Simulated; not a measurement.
# Fe3Ge (P6_3/mmc): magnetic orders compared, part 2 of 2

Aim: at the geometry relaxed with parallel moments, start Fe3Ge (P6_3/mmc) in several magnetic orders and compare their energies.

DFT PBE, scalar-relativistic, plane waves, PAW.

**3. Antiferromagnetic, in the cell as typed**

File input.yaml:

```yaml
crystal:
  lattice:
    - [5.1332340024, 0.0, 0.0]
    - [-2.5666170012, 4.4455110496, 0.0]
    - [0.0, 0.0, 4.2169971922]
  atoms:
    - { symbol: Fe, position: [0.8378759474, 0.6757518948, 0.25], spin: 2.5 }
    - { symbol: Fe, position: [0.1621240526, 0.8378759474, 0.75], spin: 2.5 }
    - { symbol: Fe, position: [0.3242481052, 0.1621240526, 0.25], spin: 2.5 }
    - { symbol: Fe, position: [0.1621240526, 0.3242481052, 0.75], spin: -2.5 }
    - { symbol: Fe, position: [0.8378759474, 0.1621240526, 0.25], spin: -2.5 }
    - { symbol: Fe, position: [0.6757518948, 0.8378759474, 0.75], spin: -2.5 }
    - { symbol: Ge, position: [0.3333333333, 0.6666666667, 0.25] }
    - { symbol: Ge, position: [0.6666666667, 0.3333333333, 0.75] }
basis:
  ecutwfc: 420
  ecutrho_ratio: 4
kpoints:
  mp_grid: { grid: [8, 8, 8] }
hamiltonian:
  xc: pbe
scf:
  occupations: { method: gaussian, width: 0.05 }
  lower_state_search: "off"
output:
  forces: true
  stress: true
  eigenvalues: true
  populations: true
magnetization:
  spin_polarized: true
```

Started as:

```sh
> dft run input.yaml --threads 2 --pin off --max-ram 5120MiB --backend cpu --events-out ev --progress --plain --runs-dir out
```

The log of the run:

```text
Warning: RAYON_NUM_THREADS=2 ignored (pool sized by the plan → 2); use --threads N
Engine: dft, x86_64-unknown-linux-gnu
Pseudopotentials: kind: paw
Pseudopotential: Fe, paw, valence charge 16, recommended cutoff 420 eV (normal), Fe.paw
Pseudopotential: Ge, paw, valence charge 14, recommended cutoff 420 eV (normal), Ge.paw
Functional definition: PBE
  parameter kappa = 0.804
  parameter beta = 0.06672455060314922
  exchange = pbe_x(kappa = kappa, mu = beta*pi^2/3)
  correlation = pbe_c(beta = beta)
Crystal: 8 atoms, lattice volume = 96.231 Å³
Basis set: ecut = 420 eV, 1881 PW (Γ), exchange–correlation on 72×72×60 points (8 copies of the dense FFT grid, shifted against one another)
Bands: 84, of which v1, the nominal top of the filled ones, is band 62 counted from 1 (61 counted from 0)
Symmetry: 4 space group operations
Space group: Amm2 (ITA 38), of the structure as read, at distance tolerance 4.6e-5 Å
Magnetic group: BNS 63.460 (UNI 558), of the structure as read, at distance tolerance 4.6e-5 Å
k-points: 105 of 512 (time reversal used)
Non-local potential: Fe, projectors of the file, l = 0: 3, l = 1: 2, l = 2: 3, l = 3: 1
Non-local potential: Ge, projectors of the file, l = 0: 2, l = 1: 2, l = 2: 3, l = 3: 1
PAW form: soft (Blöchl's): semilocal exchange-correlation on the pseudo side does not see the compensation charge
PAW one-centre angular grid: Fe, 590 points (default); XC on 64 Gauss nodes
PAW one-centre angular grid: Ge, 590 points (default); XC on 64 Gauss nodes
Initial density: superposition of atomic densities (chi_scale 0.1, normalization cell)
Starting moments: Σ|m| = 15 μB on 6 of 8 sites
Starting magnetic order: antiferromagnet; an inversion exchanges its spin sublattices: spin-degenerate at every k-point
Initial wavefunctions: pseudopotential atomic-orbital guess
Functional: x = pbe(κ = 0.804, μ = 0.2195149727645171), c = pbe(β = 0.06672455060314922)
iter 1 solved again at ethr=2.65e-3 eV; its pass at ethr=3.10e-3 eV (dr2=3.28e0 eV) is discarded
SCF iter   1: F=—  HF=-35472.969098 eV  |F-HF|=—  |Δ(HF+E_count)|=         —  Δρ=3.52e-2 (↑3.52e-2 ↓3.52e-2)  dr2=3.28e0  dr2_m=6.77e-1  M=-0.000 μB ∫|m|=12.593 μB  β_m=0.30  ethr=2.65e-3  ⟨swp⟩=1.8  Hψ=76154  notcnv=0
preconditioner: auto → Kerker (q_TF=auto, 2.846 Å⁻¹)  [metal: Δε(μ)=0.001 eV  Ē_g=13.016 eV  σ=0.050 eV  W_gap=0.01  n_scr=32 (ndim 8)  ℏωp=33.0 eV  f_vac=0.000  D(μ)=8.69/eV (n_scr^D=118)]
spin=Collinear: Kerker preconditioning applied to the charge; magnetization (m = ρ↑ − ρ↓) channel mixes plain (no charge-response kernel on spin).
SCF iter   2: F=—  HF=-35472.876680 eV  |F-HF|=—  |Δ(HF+E_count)|=   9.24e-2  Δρ=3.06e-2 (↑3.06e-2 ↓3.06e-2)  dr2=2.57e0  dr2_m=4.01e-1  M=-0.000 μB ∫|m|=12.565 μB  β_m=0.30  ethr=2.64e-3  ⟨swp⟩=2.0  Hψ=22180  notcnv=0
SCF iter   3: F=—  HF=-35472.920823 eV  |F-HF|=—  |Δ(HF+E_count)|=   4.41e-2  Δρ=3.60e-2 (↑3.60e-2 ↓3.60e-2)  dr2=3.91e0  dr2_m=4.09e-1  M=0.000 μB ∫|m|=12.427 μB  β_m=0.30  ethr=2.07e-3  ⟨swp⟩=2.0  Hψ=22198  notcnv=0  defer=228
SCF iter   4: F=—  HF=-35472.570846 eV  |F-HF|=—  |Δ(HF+E_count)|=   3.50e-1  Δρ=1.14e-2 (↑1.14e-2 ↓1.14e-2)  dr2=6.34e-2  dr2_m=9.44e-2  M=0.000 μB ∫|m|=12.589 μB  β_m=0.30  ethr=2.07e-3  ⟨swp⟩=2.0  Hψ=22464  notcnv=0  defer=2628
SCF iter   5: F=—  HF=-35472.603688 eV  |F-HF|=—  |Δ(HF+E_count)|=   3.28e-2  Δρ=8.67e-3 (↑8.67e-3 ↓8.67e-3)  dr2=1.67e-2  dr2_m=5.77e-2  M=-0.000 μB ∫|m|=12.557 μB  β_m=0.30  ethr=5.11e-5  ⟨swp⟩=2.0  Hψ=25444  notcnv=0  defer=2764
SCF iter   6: F=—  HF=-35472.622510 eV  |F-HF|=—  |Δ(HF+E_count)|=   1.88e-2  Δρ=6.43e-3 (↑6.43e-3 ↓6.42e-3)  dr2=1.78e-3  dr2_m=3.51e-2  M=0.000 μB ∫|m|=12.541 μB  β_m=0.30  ethr=1.35e-5  ⟨swp⟩=2.0  Hψ=24712  notcnv=0  defer=2764
SCF iter   7: F=—  HF=-35472.638292 eV  |F-HF|=—  |Δ(HF+E_count)|=   1.58e-2  Δρ=5.29e-3 (↑5.27e-3 ↓5.29e-3)  dr2=4.66e-4  dr2_m=2.44e-2  M=-0.000 μB ∫|m|=12.509 μB  β_m=0.30  ethr=1.44e-6  ⟨swp⟩=2.0  Hψ=27914  notcnv=0  defer=2764
SCF iter   8: F=—  HF=-35472.649214 eV  |F-HF|=—  |Δ(HF+E_count)|=   1.09e-2  Δρ=4.37e-3 (↑4.37e-3 ↓4.31e-3)  dr2=1.73e-4  dr2_m=1.66e-2  M=0.000 μB ∫|m|=12.483 μB  β_m=0.30  ethr=3.76e-7  ⟨swp⟩=2.0  Hψ=27957  notcnv=0  defer=2764
SCF iter   9: F=—  HF=-35472.655810 eV  |F-HF|=—  |Δ(HF+E_count)|=   6.60e-3  Δρ=3.76e-3 (↑3.55e-3 ↓3.76e-3)  dr2=4.93e-4  dr2_m=1.17e-2  M=-0.001 μB ∫|m|=12.457 μB  β_m=0.30  ethr=1.40e-7  ⟨swp⟩=2.0  Hψ=27976  notcnv=0  defer=2764
[... 2 lines left out ...]
spin-set hold released at iteration 10 (site moments contracting): the magnetisation degrees of freedom join the quasi-Newton model from the next iteration; the mixer history was flushed
[... 4 lines left out ...]
SCF iter  15: F=—  HF=-35472.667057 eV  |F-HF|=—  |Δ(HF+E_count)|=   5.97e-4  Δρ=6.19e-4 (↑6.19e-4 ↓3.41e-4)  dr2=6.05e-4  dr2_m=9.80e-5  M=0.000 μB ∫|m|=12.244 μB  β_m=0.40  ethr=1.40e-7  ⟨swp⟩=2.0  Hψ=28510  notcnv=0  defer=2764
SCF iter  16: F=—  HF=-35472.667178 eV  |F-HF|=—  |Δ(HF+E_count)|=   1.22e-4  Δρ=6.80e-4 (↑6.56e-4 ↓6.80e-4)  dr2=1.73e-3  dr2_m=3.40e-5  M=-0.006 μB ∫|m|=12.234 μB  β_m=0.28  ethr=1.40e-7  ⟨swp⟩=2.0  Hψ=26386  notcnv=0  defer=2764  recentre
SCF iter  17: F=—  HF=-35472.667115 eV  |F-HF|=—  |Δ(HF+E_count)|=   6.38e-5  Δρ=1.58e-4 (↑1.58e-4 ↓1.47e-4)  dr2=1.22e-5  dr2_m=1.47e-5  M=0.000 μB ∫|m|=12.228 μB  β_m=0.64  ethr=1.40e-7  ⟨swp⟩=2.0  Hψ=22510  notcnv=0  defer=2763
SCF iter  18: F=—  HF=-35472.667133 eV  |F-HF|=—  |Δ(HF+E_count)|=   1.84e-5  Δρ=9.21e-5 (↑9.21e-5 ↓9.07e-5)  dr2=1.75e-5  dr2_m=2.56e-6  M=-0.000 μB ∫|m|=12.225 μB  β_m=0.57  ethr=9.85e-9  ⟨swp⟩=2.0  Hψ=28276  notcnv=0  defer=2763
SCF iter  19: F=—  HF=-35472.667132 eV  |F-HF|=—  |Δ(HF+E_count)|=   9.16e-7  Δρ=3.83e-5 (↑3.72e-5 ↓3.83e-5)  dr2=2.19e-6  dr2_m=7.67e-7  M=-0.000 μB ∫|m|=12.224 μB  β_m=0.79  ethr=9.85e-9  ⟨swp⟩=2.0  Hψ=20450  notcnv=0  defer=2763
SCF iter  20: F=—  HF=-35472.667132 eV  |F-HF|=—  |Δ(HF+E_count)|=   1.84e-7  Δρ=3.53e-5 (↑3.53e-5 ↓1.73e-5)  dr2=1.43e-6  dr2_m=3.98e-7  M=-0.000 μB ∫|m|=12.224 μB  β_m=0.89  ethr=1.77e-9  ⟨swp⟩=1.8  Hψ=17505  notcnv=0  defer=2763
SCF iter  21: F=—  HF=-35472.667133 eV  |F-HF|=—  |Δ(HF+E_count)|=   6.85e-7  Δρ=8.64e-5 (↑3.74e-5 ↓8.64e-5)  dr2=1.56e-5  dr2_m=7.54e-7  M=-0.000 μB ∫|m|=12.224 μB  β_m=0.58  ethr=1.16e-9  ⟨swp⟩=2.0  Hψ=19707  notcnv=0  defer=2763  recentre
SCF iter  22: F=—  HF=-35472.667132 eV  |F-HF|=—  |Δ(HF+E_count)|=   4.89e-7  Δρ=2.63e-5 (↑2.63e-5 ↓2.40e-5)  dr2=2.46e-6  dr2_m=3.32e-8  M=0.000 μB ∫|m|=12.224 μB  β_m=0.49  ethr=1.16e-9  ⟨swp⟩=2.0  Hψ=24455  notcnv=0  defer=2763
SCF iter  23: F=—  HF=-35472.667132 eV  |F-HF|=—  |Δ(HF+E_count)|=   7.54e-8  Δρ=1.40e-5 (↑1.40e-5 ↓5.12e-6)  dr2=3.14e-7  dr2_m=3.45e-8  M=-0.000 μB ∫|m|=12.225 μB  β_m=0.54  ethr=1.16e-9  ⟨swp⟩=1.6  Hψ=15557  notcnv=0  defer=2763
SCF iter  24: F=-35472.667132 eV  HF=-35472.667132 eV  |F-HF|=6.12e-8  |Δ(HF+E_count)|=  5.31e-10  Δρ=7.21e-6 (↑7.21e-6 ↓3.99e-6)  dr2=7.18e-8  dr2_m=1.57e-8  M=0.000 μB ∫|m|=12.225 μB  ethr=8.06e-11  ⟨swp⟩=7.3  Hψ=73789  notcnv=0
SCF 1 converged in 24 iterations: F = -35472.667132 eV  dr2 = 7.18e-8
SCF converged after 24 iterations
Magnetization: 0.0000 μB (62.0000 up, 62.0000 down)
Absolute magnetization: 12.2307 μB (∫|ρ↑−ρ↓|, with the PAW one-centre terms)
Spin contamination: 5.2509 ħ² per cell (⟨S²⟩ above its minimum at these occupations)
Per-site moments (μB) at R_I (Å): [(1.977437426958584, 1.0298731155154213), (1.879881391615421, 1.029873115519632), (1.977437426958584, 1.0298731155154213), (-1.9774434413111905, 1.0298731155154213), (-1.8798596372345855, 1.029873115519632), (-1.97744344131119, 1.0298731155154213), (0.001182219172091126, 1.05886058824714), (-0.0011834446970002336, 1.05886058824714)]
Free energy (F): -35472.667132 eV
Harris-Foulkes:  -35472.667132 eV  (|F-HF|=6.12e-8)
Internal energy: -35472.656119 eV  (E = F + TS)
E sigma→0 (E₀):  -35472.661626 eV
Entropy (-TS):   -0.011013 eV (-1.377 meV/atom)
Fermi energy:    18.015770 eV
--- Per-component energies (eV) ---
  E_band       = -1381.873331
  E_kinetic    = 2334.780295
  E_local      = -16432.235461  (includes V_loc(G=0)·N_el)
  E_nonlocal   = 2154.642722
  E_hartree    = 7016.426326
  E_xc         = -860.588678
  E_vxc        = -1043.275867  (∫ρ·V_xc dr)
  E_paw        = -12243.018061  (= ΣΔE_a)
  E_vpaw       = -2428.645456  (= ΣTr[D̂ρ^β])
  E_aug_tail   = 0.005268  (compensation charges beyond the density's cutoff)
  E_ewald      = -17442.668530
  E_smearing   = -0.011013  (= −TS)
  E_closure    = -0.000000  (closes the sum)
  Σ components = -35472.667132   (vs F -35472.667132, Δ=0.00e0)
--- Forces (eV/Å), atoms counted from 1 ---
  atom   1  Fe     0.21785835    -0.40674024    -0.00000000
  atom   2  Fe     0.00659492    -0.00380758    -0.00000000
  atom   3  Fe     0.46117656     0.01469925    -0.00000000
  atom   4  Fe    -0.21789554     0.40674097     0.00000000
  atom   5  Fe    -0.00662208     0.00382326     0.00000000
  atom   6  Fe    -0.46119578    -0.01466741     0.00000000
  atom   7  Ge     0.07267584    -0.04195941     0.00000000
  atom   8  Ge    -0.07264326     0.04194061    -0.00000000
  max |Σ_I F_I| component: 5.10e-5 eV/Å
--- Stress (GPa, compression-positive) ---
        3.121551      -4.819010      -0.000000
       -4.819010      -2.442962      -0.000000
       -0.000000      -0.000000      -6.731180
  P = ⅓ Tr σ = -2.0175 GPa (-20.175 kbar)
--- Band table (eV; the first three rows and the last of 210) ---
  k-point 0 ↑: bands = ["-70.1365", "-70.1145", "-69.9141", "-67.8687", "-67.8439", "-67.7585", "-36.2770", "-36.2330", "-36.2196", "-36.2164", "-36.1734", "-36.0917", "-36.0428", "-35.9389", "-35.9030", "-34.0322", "-34.0257", "-34.0181", "-34.0155", "-33.9639", "-33.9299", "-33.8951", "-33.7975", "-33.7580", "-6.5439", "-6.5386", "-6.5370", "-6.5342", "-6.5299", "-6.5297", "-6.5274", "-6.5191", "-6.5113", "-6.5079", "6.0002", "9.0822", "13.3344", "13.5186", "13.5435", "13.6802", "13.6956", "13.7344", "14.1628", "14.6941", "14.8205", "14.8730", "14.9053", "15.1748", "15.4733", "15.6068", "15.9748", "16.1765", "16.3681", "16.4572", "16.4587", "16.6634", "16.9805", "17.0848", "17.1882", "17.8989", "18.2032", "18.2268", "18.5109", "18.5718", "18.6910", "19.0652", "19.0935", "19.1178", "19.2643", "19.2747", "19.8132", "20.0864", "21.0615", "22.1894", "23.9364", "24.5177", "24.5302", "25.7830", "25.7849", "26.2383", "27.4354", "27.4475", "28.1075", "28.6653"]
[... 3 lines left out ...]
--- Löwdin populations: 8 sites ---
  site symbol       q [e]    m [muB]
     0     Fe     15.5978     2.0085
     1     Fe     15.6184     1.9013
     2     Fe     15.5978     2.0085
     3     Fe     15.5978    -2.0085
     4     Fe     15.6185    -1.9013
     5     Fe     15.5978    -2.0085
     6     Ge     14.6740    -0.0060
     7     Ge     14.6740     0.0059
  spilling = 0.008258 (of n_electrons = 124.000000)
```

It took 2.9 min on 2 threads of Intel Xeon Platinum 8259CL at 2.50GHz (Skylake/Cascade Lake), shared host; peak memory 1.4 GiB.

Read off: volume 12.029 Å³/atom, pressure -2.02 GPa, a metal on this mesh, moments in the atoms' spheres Fe 1.98, 1.88, -1.98, -1.88 μB.

In this order, neighbours among magnetic atoms: 4 of 8 parallel, 0 of 6 parallel (shell by shell, nearest first).

**4. No spin polarisation**

File input.yaml:

```yaml
crystal:
  lattice:
    - [5.1332340024, 0.0, 0.0]
    - [-2.5666170012, 4.4455110496, 0.0]
    - [0.0, 0.0, 4.2169971922]
  atoms:
    - { symbol: Fe, position: [0.8378759474, 0.6757518948, 0.25] }
    - { symbol: Fe, position: [0.1621240526, 0.8378759474, 0.75] }
    - { symbol: Fe, position: [0.3242481052, 0.1621240526, 0.25] }
    - { symbol: Fe, position: [0.1621240526, 0.3242481052, 0.75] }
    - { symbol: Fe, position: [0.8378759474, 0.1621240526, 0.25] }
    - { symbol: Fe, position: [0.6757518948, 0.8378759474, 0.75] }
    - { symbol: Ge, position: [0.3333333333, 0.6666666667, 0.25] }
    - { symbol: Ge, position: [0.6666666667, 0.3333333333, 0.75] }
basis:
  ecutwfc: 420
  ecutrho_ratio: 4
kpoints:
  mp_grid: { grid: [8, 8, 8] }
hamiltonian:
  xc: pbe
scf:
  occupations: { method: gaussian, width: 0.05 }
output:
  forces: true
  stress: true
  eigenvalues: true
```

Started as:

```sh
> dft run input.yaml --threads 2 --pin off --max-ram 5120MiB --backend cpu --events-out ev --progress --plain --runs-dir out
```

The log of the run, shortened:

```text
Warning: RAYON_NUM_THREADS=2 ignored (pool sized by the plan → 2); use --threads N
[...]
[... 4 set-up lines as earlier in the session ...]
[...]
Crystal: 8 atoms, lattice volume = 96.231 Å³
Basis set: ecut = 420 eV, 1881 PW (Γ), exchange–correlation on 72×72×60 points (8 copies of the dense FFT grid, shifted against one another)
Bands: 75, of which v1, the nominal top of the filled ones, is band 62 counted from 1 (61 counted from 0)
Symmetry: 24 space group operations
Space group: P63/mmc (ITA 194), of the structure as read, at distance tolerance 4.6e-5 Å
k-points: 50 of 512
[...]
SCF iter   1: F=—  HF=-35471.354689 eV  |F-HF|=—  |Δ(HF+E_count)|=         —  Δρ=4.91e-3  dr2=6.73e-3  ethr=1.77e-3  ⟨swp⟩=5.6  Hψ=11171  notcnv=0  defer=31
[...]
SCF converged after 7 iterations
Free energy (F): -35471.357877 eV
[...]
E sigma→0 (E₀):  -35471.338471 eV
Entropy (-TS):   -0.038811 eV (-4.851 meV/atom)
Fermi energy:    17.748558 eV
[...]
--- Forces (eV/Å), atoms counted from 1 ---
  atom   1  Fe     0.00000000    -0.33805381     0.00000000
  atom   2  Fe     0.29276319    -0.16902691     0.00000000
  atom   3  Fe     0.29276319     0.16902691     0.00000000
  atom   4  Fe     0.00000000     0.33805381     0.00000000
  atom   5  Fe    -0.29276319     0.16902691     0.00000000
  atom   6  Fe    -0.29276319    -0.16902691     0.00000000
  atom   7  Ge     0.00000000     0.00000000     0.00000000
  atom   8  Ge     0.00000000     0.00000000     0.00000000
[...]
--- Stress (GPa, compression-positive) ---
      -12.035241       0.000000       0.000000
        0.000000     -12.035241       0.000000
        0.000000       0.000000     -18.729435
  P = ⅓ Tr σ = -14.2666 GPa (-142.666 kbar)
--- Band table (eV; the first three rows and the last of 50) ---
[...]
```

Run time: 9.6 s. Hardware: 2 threads of Intel Xeon Platinum 8259CL at 2.50GHz (Skylake/Cascade Lake), shared host; peak memory 0.63 GiB.

Read off: volume 12.029 Å³/atom, pressure -14.27 GPa, a metal on this mesh.

**5. Comparison**

Orders of one name are numbered as they were run above.

| order | above the lowest (meV/atom) | largest moment (μB) | pressure (GPa) | gap on the mesh (eV) | order kept |
| --- | --- | --- | --- | --- | --- |
| ferromagnetic | 0.0 | 2.19 | 0.0 | 0.00 | yes |
| antiferromagnetic, in the cell as typed (1) | 100.7 | 1.97 | -1.9 | 0.00 | yes |
| antiferromagnetic, in the cell as typed (2) | 116.5 | 1.98 | -2.0 | 0.00 | yes |
| no spin polarisation | 281.9 | 0.00 | -14.3 | 0.00 | yes |

The first row is the run of the earlier session that started with parallel moments (-4434.1992 eV/atom).

**6. Outcome**

What follows sums up all 2 parts.

| quantity | value |
| --- | --- |
| orders tried | 4 |
| lowest | ferromagnetic |
| largest moment there | 2.19 μB |
| next above it | antiferromagnetic, in the cell as typed (1), 100.7 meV/atom |

In words: Of the orders that kept their pattern, the lowest is: ferromagnetic. The next lies 100.7 meV/atom higher. Under stress at this geometry, and so lower once relaxed: antiferromagnetic, in the cell as typed (1) (-1.9 GPa); antiferromagnetic, in the cell as typed (2) (-2.0 GPa); no spin polarisation (-14.3 GPa). Only these orders were tried, at zero temperature; the one found in experiment may not be among them.
